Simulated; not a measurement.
# H₅OPSSi: single points with varied inputs

How do the results and run time of H₅OPSSi respond when the settings are drawn wide?

Computed with an electronic-structure code, Gaussian basis. Level: the settings change from run to run.

**1. The relaxed structure**

The geometry comes from an earlier relaxation with PBE0-D4 in a triple-zeta def2 set; it is a stationary point, not always the lowest conformer.

9 atoms, charge 0, spin multiplicity 1.

Atoms are counted from 1 here; the program's logs count them from 0.

Bond lengths: O1–P2 1.647 Å, O1–H5 0.964 Å, P2–Si3 2.276 Å, P2–S4 2.112 Å, Si3–H6 1.491 Å, Si3–H7 1.486 Å, Si3–H8 1.484 Å, S4–H9 1.345 Å. Angles: P2–O1–H5 114.7°, O1–P2–Si3 102.2°, O1–P2–S4 105.7°, Si3–P2–S4 92.2°, P2–Si3–H6 110.8°, P2–Si3–H7 107.8°, P2–Si3–H8 109.1°, H6–Si3–H7 108.9°, H6–Si3–H8 110.2°, H7–Si3–H8 110.1°, P2–S4–H9 96.5°.

**2. r2SCAN0/aug-cc-pVTZ**

This run has multiplicity 3, D3(BJ) with three-body dispersion, relativity set to scalar.

The input, in.yaml:

```yaml
crystal:
  periodic: [false, false, false]
  atoms:
    - {symbol: O, position_ang: [-0.410845, 1.077836, -1.615406]}
    - {symbol: P, position_ang: [-0.910868, -0.164037, -0.655887]}
    - {symbol: Si, position_ang: [1.053090, -0.922233, 0.208594]}
    - {symbol: S, position_ang: [-1.472070, 0.721331, 1.178041]}
    - {symbol: H, position_ang: [0.177053, 1.707843, -1.184352]}
    - {symbol: H, position_ang: [1.758461, 0.162421, 0.949534]}
    - {symbol: H, position_ang: [1.906616, -1.366503, -0.924071]}
    - {symbol: H, position_ang: [0.775218, -2.064148, 1.114789]}
    - {symbol: H, position_ang: [-2.788155, 0.801190, 0.911557]}
basis:
  gaussian: {orbitals: aug-cc-pVTZ}
magnetization: {spin_polarized: true, initial_magnetization: 2}
hamiltonian: {xc: {name: r2SCAN0}, dispersion: d3bjatm, pseudopotentials: {relativity: scalar}}
output: {forces: true}
```

The run is started by

```bash
$ dft run in.yaml --threads 2 --pin off --events-out ev --progress --plain --max-ram 4352MiB
```

The log of the run:

```text
Functional definition: r2SCAN0
  name "r2SCAN0"
  cite "Bursch, Neugebauer, Ehlert & Grimme, J. Chem. Phys. 156, 134105 (2022) doi:10.1063/5.0086040"
  cite "Furness, Kaplan, Ning, Perdew & Sun, J. Phys. Chem. Lett. 11, 8208 (2020) doi:10.1021/acs.jpclett.0c02405"
  cite "Furness, Kaplan, Ning, Perdew & Sun, J. Phys. Chem. Lett. 11, 9248 (2020) doi:10.1021/acs.jpclett.0c03077"
  parent r2scan
  parameter a = 0.25
  parameter k0 = 0.174
  parameter k1 = 0.065
  parameter a1 = 4.9479
  exchange = (1 - a)*r2scan_x(k0 = k0, k1 = k1, a1 = a1) + a*exact_x
  correlation = r2scan_c
1609 factors; their error is unknown
mean field evaluation 1: about -30181.8659 eV, gradient 3.6e1 eV
mean field evaluation 2: about -30159.0777 eV, gradient 8.0e1 eV
mean field evaluation 4: about -30186.7734 eV, gradient 4.1e0 eV
mean field evaluation 8: about -30186.9130 eV, gradient 2.3e-1 eV
mean field evaluation 16: about -30187.0281 eV, gradient 4.9e-2 eV
mean field evaluation 32: about -30187.0290 eV, gradient 8.3e-5 eV
mean field -30187.02901910 eV, -1109.3528549489 hartree, gradient 7.6e-6 eV, S^2 2.011800; 4 other end points of the search recorded, 0 dependent functions left out
the calculation of the forces begins
reference -30187.02905780 eV, -1109.3528563708 hartree; 30, 28 occupied and 281, 283 virtual orbitals, 1609 factors
Total energy: -30187.11220665 eV, -1109.3559120349 hartree
Relativity: scalar
Atom 0 at    -0.410845     1.077836    -1.615406 Å, force    -0.093297    -0.496497    -0.729590 eV/Å
Atom 1 at    -0.910868    -0.164037    -0.655887 Å, force    -0.401644     0.848362     0.671946 eV/Å
Atom 2 at     1.053090    -0.922233     0.208594 Å, force     0.824362    -0.141573    -0.311987 eV/Å
Atom 3 at    -1.472070     0.721331     1.178041 Å, force    -0.418516    -0.505407    -0.034181 eV/Å
Atom 4 at     0.177053     1.707843    -1.184352 Å, force     0.201846     0.134287     0.179863 eV/Å
Atom 5 at     1.758461     0.162421     0.949534 Å, force     0.221871    -0.119579     0.204787 eV/Å
Atom 6 at     1.906616    -1.366503    -0.924071 Å, force    -0.142945     0.005824     0.065238 eV/Å
Atom 7 at     0.775218    -2.064148     1.114789 Å, force    -0.173471     0.206994    -0.018933 eV/Å
Atom 8 at    -2.788155     0.801190     0.911557 Å, force    -0.018206     0.067590    -0.027143 eV/Å
Dipole moment:    -0.029557     0.003781     0.155909 e Å
```

Run time: 96 s. Hardware: 2 threads of AMD EPYC 9R14, shared host; peak memory 1.2 GiB.

Largest force 1.154 eV/Å, dipole 0.76 D, ⟨S²⟩ 2.012.

**3. B97M-V/def2-mTZVP**

in.yaml: that of step 2 with these lines changed.

```diff
@@ -13,5 +13,3 @@
 basis:
-  gaussian: {orbitals: aug-cc-pVTZ}
-magnetization: {spin_polarized: true, initial_magnetization: 2}
-hamiltonian: {xc: {name: r2SCAN0}, dispersion: d3bjatm, pseudopotentials: {relativity: scalar}}
-output: {forces: true}
+  gaussian: {orbitals: def2-mTZVP}
+hamiltonian: {xc: {name: B97M-V}}
```

Launched as before.

The log of the run:

```text
Functional definition: B97M-V
  name "B97M-V"
  cite "Mardirossian & Head-Gordon, J. Chem. Phys. 142, 074111 (2015) doi:10.1063/1.4907719"
  cite "Becke, J. Chem. Phys. 107, 8554 (1997) doi:10.1063/1.475007"
  cite "Vydrov & Van Voorhis, J. Chem. Phys. 133, 244103 (2010) doi:10.1063/1.3521275"
  # Of w^i u^j: cxij and so on, Table III.
  parameter cx00 = 1.000
  parameter cx01 = 1.308
  parameter cx02 = 1.901
  parameter cx10 = 0.416
  parameter cx11 = 3.070
  parameter css00 = 1.000
  parameter css02 = -1.855
  parameter css10 = -5.668
  parameter css32 = -20.497
  parameter css42 = -20.364
  parameter cos00 = 1.000
  parameter cos01 = 1.573
  parameter cos03 = -6.298
  parameter cos10 = 2.535
  parameter cos32 = -6.427
  parameter b = 6.0
  parameter c = 0.01
  gx(w, u) = cx00 + cx01*u + cx02*u^2 + (cx10 + cx11*u)*w
  gss(w, u) = css00 + css02*u^2 + css10*w + (css32*w^3 + css42*w^4)*u^2
  gos(w, u) = cos00 + cos01*u + cos03*u^3 + cos10*w + cos32*w^3*u^2
  exchange = spin_sum(e_x_unif_s*gx(b97_w, b97_u_x))
  correlation = spin_sum(e_c_pw_mod_same_spin*gss(b97_w, b97_u_same))
      + integral(e_c_pw_mod_opposite_spin*gos(b97_w_opposite, b97_u_opposite)) + vv10(b, c)
1033 factors; their error is unknown
mean field evaluation 1: about -30119.6236 eV, gradient 5.1e1 eV
mean field evaluation 2: about -30100.3519 eV, gradient 1.1e2 eV
mean field evaluation 4: about -30124.0093 eV, gradient 6.8e0 eV
mean field evaluation 8: about -30124.1488 eV, gradient 1.4e-1 eV
mean field evaluation 16: about -30124.1227 eV, gradient 1.2e-4 eV
mean field -30124.12271028 eV, -1107.0410907391 hartree, gradient 2.4e-5 eV, S^2 0.000000; 0 other end points of the search recorded, 0 dependent functions left out
reference -30124.12277186 eV, -1107.0410930020 hartree; 29, 29 occupied and 76, 76 virtual orbitals, 1033 factors
Total energy: -30124.12277186 eV, -1107.0410930020 hartree
```

Wall time 5 s (2 threads of AMD EPYC 9R14, shared host).

**4. B2GP-PLYP/aug-cc-pVTZ**

Options: multiplicity 3, density fitting with def2-universal-jkfit, relativity set to scalar.

in.yaml: that of step 3 with these lines changed.

```diff
@@ -13,3 +13,5 @@
 basis:
-  gaussian: {orbitals: def2-mTZVP}
-hamiltonian: {xc: {name: B97M-V}}
+  gaussian: {orbitals: aug-cc-pVTZ, fitting: {mean_field: def2-universal-jkfit}}
+magnetization: {spin_polarized: true, initial_magnetization: 2}
+hamiltonian: {xc: {name: B2GP-PLYP}, pseudopotentials: {relativity: scalar}}
+output: {forces: true}
```

Launched as before.

The log of the run:

```text
Functional definition: B2GP-PLYP
  name "B2GP-PLYP"
  cite "Karton, Tarnopolsky, Lamère, Schatz & Martin, J. Phys. Chem. A 112, 12868 (2008) doi:10.1021/jp801805p"
  cite "Becke, Phys. Rev. A 38, 3098 (1988) doi:10.1103/PhysRevA.38.3098"
  cite "Lee, Yang & Parr, Phys. Rev. B 37, 785 (1988) doi:10.1103/PhysRevB.37.785"
  parameter a = 0.65
  parameter c = 0.36
  exchange = (1 - a)*b88_x + a*exact_x
  correlation = (1 - c)*lyp_c + c*(mp2_os + mp2_ss)
551 factors; integrals over basis functions are off by at most 1.1e0 eV
mean field evaluation 1: about -30163.0743 eV, gradient 3.2e1 eV
mean field evaluation 2: about -30163.0740 eV, gradient 3.2e1 eV
mean field evaluation 4: about -30167.0702 eV, gradient 3.4e0 eV
mean field evaluation 8: about -30167.2796 eV, gradient 2.9e-1 eV
mean field evaluation 16: about -30167.3043 eV, gradient 8.1e-2 eV
mean field evaluation 32: about -30167.3068 eV, gradient 7.6e-5 eV
mean field -30167.30676879 eV, -1108.6280756181 hartree, gradient 7.3e-7 eV, S^2 2.011864; 2 other end points of the search recorded, 0 dependent functions left out
16 core orbitals not correlated: weight in the atoms' cores, before any rotation towards them, 1.000 or more for the frozen orbitals, at most 0.000 for the correlated occupied ones
reference -30167.30693503 eV, -1108.6280817273 hartree; 14, 12 occupied and 281, 283 virtual orbitals, 551 factors
second order -22.48478347 eV of doubles, -0.00000000 eV of singles
the calculation of the forces begins
Total energy: -30175.40145708 eV, -1108.9255499260 hartree
Relativity: scalar
Atom 0 at    -0.410845     1.077836    -1.615406 Å, force    -0.171394    -0.468845    -1.048363 eV/Å
Atom 1 at    -0.910868    -0.164037    -0.655887 Å, force    -0.620822     0.631767     0.742915 eV/Å
Atom 2 at     1.053090    -0.922233     0.208594 Å, force     1.097315    -0.250616    -0.207476 eV/Å
Atom 3 at    -1.472070     0.721331     1.178041 Å, force    -0.431456    -0.465928     0.032221 eV/Å
Atom 4 at     0.177053     1.707843    -1.184352 Å, force     0.384549     0.371636     0.299314 eV/Å
Atom 5 at     1.758461     0.162421     0.949534 Å, force     0.181435    -0.178058     0.168846 eV/Å
Atom 6 at     1.906616    -1.366503    -0.924071 Å, force    -0.200421     0.022454     0.102424 eV/Å
Atom 7 at     0.775218    -2.064148     1.114789 Å, force    -0.176958     0.273903    -0.064877 eV/Å
Atom 8 at    -2.788155     0.801190     0.911557 Å, force    -0.062248     0.063688    -0.025005 eV/Å
Dipole moment:    -0.017817    -0.031850     0.190259 e Å
```

Wall time 78 s (2 threads of AMD EPYC 9R14, shared host); peak memory 1.3 GiB.

Largest force 1.161 eV/Å, dipole 0.93 D, ⟨S²⟩ 2.012.

**5. revPBE0/cc-pVTZ-DK**

in.yaml: that of step 4 with these lines changed.

```diff
@@ -13,5 +13,3 @@
 basis:
-  gaussian: {orbitals: aug-cc-pVTZ, fitting: {mean_field: def2-universal-jkfit}}
-magnetization: {spin_polarized: true, initial_magnetization: 2}
-hamiltonian: {xc: {name: B2GP-PLYP}, pseudopotentials: {relativity: scalar}}
-output: {forces: true}
+  gaussian: {orbitals: cc-pVTZ-DK}
+hamiltonian: {xc: {name: revPBE0}}
```

Same command.

The log of the run:

```text
Functional definition: revPBE0
  name "revPBE0"
  cite "Zhang & Yang, Phys. Rev. Lett. 80, 890 (1998) doi:10.1103/PhysRevLett.80.890"
  cite "Adamo & Barone, J. Chem. Phys. 110, 6158 (1999) doi:10.1063/1.478522"
  cite "Perdew, Burke & Ernzerhof, Phys. Rev. Lett. 77, 3865 (1996) doi:10.1103/PhysRevLett.77.3865"
  parameter a = 0.25
  parameter kappa = 1.245
  parameter beta = 0.06672455060314922
  exchange = (1 - a)*pbe_x(kappa = kappa, mu = beta*pi^2/3) + a*exact_x
  correlation = pbe_c(beta = beta)
1324 factors; their error is unknown
mean field evaluation 1: about -30193.6384 eV, gradient 4.6e1 eV
mean field evaluation 2: about -30186.4353 eV, gradient 7.8e1 eV
mean field evaluation 4: about -30197.0446 eV, gradient 3.1e0 eV
mean field evaluation 8: about -30197.0692 eV, gradient 5.4e-2 eV
mean field evaluation 16: about -30197.1870 eV, gradient 2.8e-5 eV
mean field -30197.18698992 eV, -1109.7261534912 hartree, gradient 2.8e-5 eV, S^2 0.000000; 0 other end points of the search recorded, 0 dependent functions left out
reference -30197.18702746 eV, -1109.7261548706 hartree; 29, 29 occupied and 173, 173 virtual orbitals, 1324 factors
Total energy: -30197.18702746 eV, -1109.7261548706 hartree
Relativity: scalar
```

It took 2.7 s on 2 threads of AMD EPYC 9R14, shared host.

**6. B97/def2-mTZVPP**

Options: atoms shaken by 0.03 Å.

The input, in.yaml:

```yaml
crystal:
  periodic: [false, false, false]
  atoms:
    - {symbol: O, position_ang: [-0.448697, 1.066468, -1.587637]}
    - {symbol: P, position_ang: [-0.942085, -0.168134, -0.597977]}
    - {symbol: Si, position_ang: [1.040963, -0.921220, 0.157647]}
    - {symbol: S, position_ang: [-1.460694, 0.728126, 1.195852]}
    - {symbol: H, position_ang: [0.185058, 1.725063, -1.204677]}
    - {symbol: H, position_ang: [1.798005, 0.177943, 0.970732]}
    - {symbol: H, position_ang: [1.871025, -1.349622, -0.945884]}
    - {symbol: H, position_ang: [0.782947, -1.999010, 1.144139]}
    - {symbol: H, position_ang: [-2.808752, 0.766699, 0.951581]}
basis:
  gaussian: {orbitals: def2-mTZVPP}
hamiltonian: {xc: {name: B97}}
output: {forces: true}
```

Same command.

The log of the run:

```text
Functional definition: B97
  name "B97"
  cite "Becke, J. Chem. Phys. 107, 8554 (1997) doi:10.1063/1.475007"
  parameter cx = 0.1943
  parameter cx0 = 0.8094
  parameter cx1 = 0.5073
  parameter cx2 = 0.7481
  parameter css0 = 0.1737
  parameter css1 = 2.3487
  parameter css2 = -2.4868
  parameter cos0 = 0.9454
  parameter cos1 = 0.7471
  parameter cos2 = -4.5961
  exchange = spin_sum(e_x_unif_s*poly(b97_u_x, cx0, cx1, cx2)) + cx*exact_x
  correlation = spin_sum(e_c_pw_same_spin*poly(b97_u_same, css0, css1, css2))
      + integral(e_c_pw_opposite_spin*poly(b97_u_opposite, cos0, cos1, cos2))
1205 factors; integrals over basis functions are off by at most 1.4e-3 eV
mean field evaluation 1: about -30123.8655 eV, gradient 4.8e1 eV
mean field evaluation 2: about -30112.8928 eV, gradient 9.0e1 eV
mean field evaluation 4: about -30127.6938 eV, gradient 3.8e0 eV
mean field evaluation 8: about -30127.7590 eV, gradient 2.8e-1 eV
mean field evaluation 16: about -30127.7593 eV, gradient 7.9e-5 eV
mean field -30127.75925286 eV, -1107.1747312141 hartree, gradient 2.3e-5 eV, S^2 0.000000; 0 other end points of the search recorded, 0 dependent functions left out
the calculation of the forces begins
reference -30127.75927805 eV, -1107.1747321396 hartree; 29, 29 occupied and 101, 101 virtual orbitals, 1205 factors
Total energy: -30127.75927805 eV, -1107.1747321396 hartree
Atom 0 at    -0.448697     1.066468    -1.587637 Å, force     0.789291     1.170311    -0.115183 eV/Å
Atom 1 at    -0.942085    -0.168134    -0.597977 Å, force    -0.022293    -0.574420    -0.986740 eV/Å
Atom 2 at     1.040963    -0.921220     0.157647 Å, force     0.535320     0.802890     1.691997 eV/Å
Atom 3 at    -1.460694     0.728126     1.195852 Å, force    -0.834787     0.505734     1.028592 eV/Å
Atom 4 at     0.185058     1.725063    -1.204677 Å, force    -0.764986    -0.855267    -0.338592 eV/Å
Atom 5 at     1.798005     0.177943     0.970732 Å, force    -0.502152    -0.644081    -0.700066 eV/Å
Atom 6 at     1.871025    -1.349622    -0.945884 Å, force     0.364198    -0.266090    -0.556970 eV/Å
Atom 7 at     0.782947    -1.999010     1.144139 Å, force     0.024264    -0.161156    -0.163264 eV/Å
Atom 8 at    -2.808752     0.766699     0.951581 Å, force     0.411146     0.022078     0.140226 eV/Å
Dipole moment:     0.114910     0.073997     0.083876 e Å
```

Run time: 4.5 s. Hardware: 2 threads of AMD EPYC 9R14, shared host.

Largest force 1.948 eV/Å, dipole 0.77 D.

**7. r2SCANh/6-31G***

Options: D3(BJ) with three-body dispersion, high accuracy.

The input, in.yaml:

```yaml
crystal:
  periodic: [false, false, false]
  atoms:
    - {symbol: O, position_ang: [-0.410845, 1.077836, -1.615406]}
    - {symbol: P, position_ang: [-0.910868, -0.164037, -0.655887]}
    - {symbol: Si, position_ang: [1.053090, -0.922233, 0.208594]}
    - {symbol: S, position_ang: [-1.472070, 0.721331, 1.178041]}
    - {symbol: H, position_ang: [0.177053, 1.707843, -1.184352]}
    - {symbol: H, position_ang: [1.758461, 0.162421, 0.949534]}
    - {symbol: H, position_ang: [1.906616, -1.366503, -0.924071]}
    - {symbol: H, position_ang: [0.775218, -2.064148, 1.114789]}
    - {symbol: H, position_ang: [-2.788155, 0.801190, 0.911557]}
basis:
  gaussian: {orbitals: "6-31G*"}
hamiltonian: {xc: {name: r2SCANh}, dispersion: d3bjatm}
accuracy: high
output: {forces: true}
```

Launched as before.

The log of the run:

```text
Functional definition: r2SCANh
  name "r2SCANh"
  cite "Bursch, Neugebauer, Ehlert & Grimme, J. Chem. Phys. 156, 134105 (2022) doi:10.1063/5.0086040"
  cite "Furness, Kaplan, Ning, Perdew & Sun, J. Phys. Chem. Lett. 11, 8208 (2020) doi:10.1021/acs.jpclett.0c02405"
  cite "Furness, Kaplan, Ning, Perdew & Sun, J. Phys. Chem. Lett. 11, 9248 (2020) doi:10.1021/acs.jpclett.0c03077"
  parent r2scan
  parameter a = 0.1
  parameter k0 = 0.174
  parameter k1 = 0.065
  parameter a1 = 4.9479
  exchange = (1 - a)*r2scan_x(k0 = k0, k1 = k1, a1 = a1) + a*exact_x
  correlation = r2scan_c
1768 factors; integrals over basis functions are off by at most 4.1e-9 eV
mean field evaluation 1: about -30122.2670 eV, gradient 4.3e1 eV
mean field evaluation 2: about -30114.0442 eV, gradient 7.8e1 eV
mean field evaluation 4: about -30125.4425 eV, gradient 3.2e0 eV
mean field evaluation 8: about -30125.5606 eV, gradient 2.1e-1 eV
mean field evaluation 16: about -30125.5608 eV, gradient 3.2e-5 eV
mean field -30125.56079014 eV, -1107.0939391993 hartree, gradient 4.1e-8 eV, S^2 0.000000; 0 other end points of the search recorded, 0 dependent functions left out
the calculation of the forces begins
reference -30125.56079085 eV, -1107.0939392252 hartree; 29, 29 occupied and 53, 53 virtual orbitals, 1768 factors
Total energy: -30125.63542592 eV, -1107.0966820136 hartree
Atom 0 at    -0.410845     1.077836    -1.615406 Å, force    -0.053466     0.228039    -0.485390 eV/Å
Atom 1 at    -0.910868    -0.164037    -0.655887 Å, force     0.040987    -0.547643     0.044119 eV/Å
Atom 2 at     1.053090    -0.922233     0.208594 Å, force     0.028223    -0.062670    -0.054329 eV/Å
Atom 3 at    -1.472070     0.721331     1.178041 Å, force    -0.160950     0.144503     0.266510 eV/Å
Atom 4 at     0.177053     1.707843    -1.184352 Å, force     0.201935     0.179034     0.148658 eV/Å
Atom 5 at     1.758461     0.162421     0.949534 Å, force     0.002545    -0.000019    -0.012557 eV/Å
Atom 6 at     1.906616    -1.366503    -0.924071 Å, force     0.009327     0.006641     0.020301 eV/Å
Atom 7 at     0.775218    -2.064148     1.114789 Å, force     0.015457     0.000383     0.005903 eV/Å
Atom 8 at    -2.788155     0.801190     0.911557 Å, force    -0.084058     0.051732     0.066786 eV/Å
Dipole moment:     0.134690     0.096923     0.092444 e Å
```

Wall time 8 s (2 threads of AMD EPYC 9R14, shared host).

Largest force 0.551 eV/Å, dipole 0.91 D.

**8. r2SCAN/def2-SVP**

This run has D3(BJ) with three-body dispersion, the search for lower states set to off.

in.yaml: that of step 7 with these lines changed.

```diff
@@ -13,5 +13,5 @@
 basis:
-  gaussian: {orbitals: "6-31G*"}
-hamiltonian: {xc: {name: r2SCANh}, dispersion: d3bjatm}
-accuracy: high
+  gaussian: {orbitals: def2-SVP}
+hamiltonian: {xc: {name: r2SCAN}, dispersion: d3bjatm}
+scf: {lower_state_search: off}
 output: {forces: true}
```

Same command.

The log of the run:

```text
Functional definition: r2SCAN
  name "r2SCAN"
  cite "Furness, Kaplan, Ning, Perdew & Sun, J. Phys. Chem. Lett. 11, 8208 (2020) doi:10.1021/acs.jpclett.0c02405"
  cite "Furness, Kaplan, Ning, Perdew & Sun, J. Phys. Chem. Lett. 11, 9248 (2020) doi:10.1021/acs.jpclett.0c03077"
  parent r2scan
  parameter k0 = 0.174
  parameter k1 = 0.065
  parameter a1 = 4.9479
  exchange = r2scan_x(k0 = k0, k1 = k1, a1 = a1)
  correlation = r2scan_c
these checks for a lower state are left out or cut short: stability, starts, cluster_reference, orbital_swaps, neighbouring_geometries, increment
1041 factors; their error is unknown
mean field evaluation 1: about -30113.3933 eV, gradient 4.6e1 eV
mean field evaluation 2: about -30095.7670 eV, gradient 1.0e2 eV
mean field evaluation 4: about -30117.0857 eV, gradient 6.4e0 eV
mean field evaluation 8: about -30117.1534 eV, gradient 1.2e-1 eV
mean field evaluation 16: about -30117.1535 eV, gradient 6.1e-5 eV
mean field -30117.15346384 eV, -1106.7849756564 hartree, gradient 3.2e-6 eV, S^2 0.000000; 0 other end points of the search recorded, 0 dependent functions left out
the calculation of the forces begins
reference -30117.15347345 eV, -1106.7849760096 hartree; 29, 29 occupied and 64, 64 virtual orbitals, 1041 factors
Total energy: -30117.22245795 eV, -1106.7875111430 hartree
Atom 0 at    -0.410845     1.077836    -1.615406 Å, force     0.035912     0.302709    -0.564752 eV/Å
Atom 1 at    -0.910868    -0.164037    -0.655887 Å, force    -0.225539    -0.673280    -0.057366 eV/Å
Atom 2 at     1.053090    -0.922233     0.208594 Å, force     0.038272    -0.015801    -0.023325 eV/Å
Atom 3 at    -1.472070     0.721331     1.178041 Å, force     0.061866     0.196368     0.484470 eV/Å
Atom 4 at     0.177053     1.707843    -1.184352 Å, force     0.214145     0.208667     0.150876 eV/Å
Atom 5 at     1.758461     0.162421     0.949534 Å, force     0.067243     0.096706     0.054858 eV/Å
Atom 6 at     1.906616    -1.366503    -0.924071 Å, force     0.079377    -0.035227    -0.092611 eV/Å
Atom 7 at     0.775218    -2.064148     1.114789 Å, force    -0.010891    -0.106472     0.083748 eV/Å
Atom 8 at    -2.788155     0.801190     0.911557 Å, force    -0.260384     0.026331    -0.035898 eV/Å
Dipole moment:     0.089052     0.109552     0.109431 e Å
Checks for a lower state left out: stability, starts, cluster_reference, orbital_swaps, neighbouring_geometries, increment
```

Wall time 1.4 s (2 threads of AMD EPYC 9R14, shared host).

Largest force 0.712 eV/Å, dipole 0.86 D.

(Continued in part 2 of 2.)
